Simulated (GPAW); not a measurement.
**HCl in GPAW: convergence with smearing width (eV)**

Input of the first run (smearing width (eV) 0.5); the others differ in this setting and in those tied to it:

The input run.py:

```python
from ase import Atoms
from ase.dft.bandgap import bandgap
from ase.io import write
from ase.units import GPa
from gpaw import GPAW, PW

atoms = Atoms(['Cl', 'H'],
              cell=[[-2.125369, 2.874181, 2.171904],
                    [2.125369, -2.874181, 2.171904],
                    [2.125369, 2.874181, -2.171904]],
              scaled_positions=[[0.981476, 0.981476, 0.0],
                                [0.686524, 0.686524, 0.0]],
              pbc=True)

calc = GPAW(mode=PW(600),
            xc='PBE',
            kpts={'size': (7, 7, 7), 'gamma': True},
            occupations={'name': 'methfessel-paxton', 'order': 0, 'width': 0.5},
            nbands=11,
            convergence={'density': 1e-05, 'energy': 1e-05},
            maxiter=100,
            txt='gpaw.txt')
atoms.calc = calc
energy = atoms.get_potential_energy()
forces = atoms.get_forces()
stress = atoms.get_stress()
calc.write('gs.gpw')
write('result.traj', atoms)
print(f'Energy: {energy:.6f} eV')
print('Forces (eV/A):')
print(forces.round(4))
print('Stress (GPa):', (stress / GPa).round(3))
print('Fermi level:', round(calc.get_fermi_level(), 4), 'eV')
print(f'Gap: {bandgap(calc)[0]:.4f} eV, direct: {bandgap(calc, direct=True)[0]:.4f} eV')
```

Potentials or basis: GPAW PAW data sets (gpaw-data 1.2.1), pw.

Run with:

```console
$ OMP_NUM_THREADS=1 python run.py
```

The cell comes from a database or a generator and needn't be the stable form of this composition.

Hardware: 1 thread of Arm Neoverse V1, with other jobs on the host.

| smearing width (eV) | energy less the tightest run, at zero smearing (meV/atom) | SCF cycles | CPU time (s) | peak memory (GiB) |
| --- | --- | --- | --- | --- |
| 0.5 | 0.00 | 10 | 23 | 0.17 |
| 0.3 | 0.00 | 10 | 23 | 0.17 |
| 0.2 | 0.00 | 10 | 23 | 0.17 |
| 0.15 | 0.00 | 10 | 23 | 0.17 |
| 0.1 | 0.00 | 10 | 23 | 0.17 |
| 0.05 | 0.00 | 10 | 23 | 0.17 |
| 0.025 | 0.00 | 10 | 23 | 0.17 |
| 0.01 | 0.00 | 10 | 23 | 0.17 |

Against the tightest run, the energy stays within 1 meV/atom from 0.5 on. The tightest run that finished is the yardstick and may itself not be fully converged.

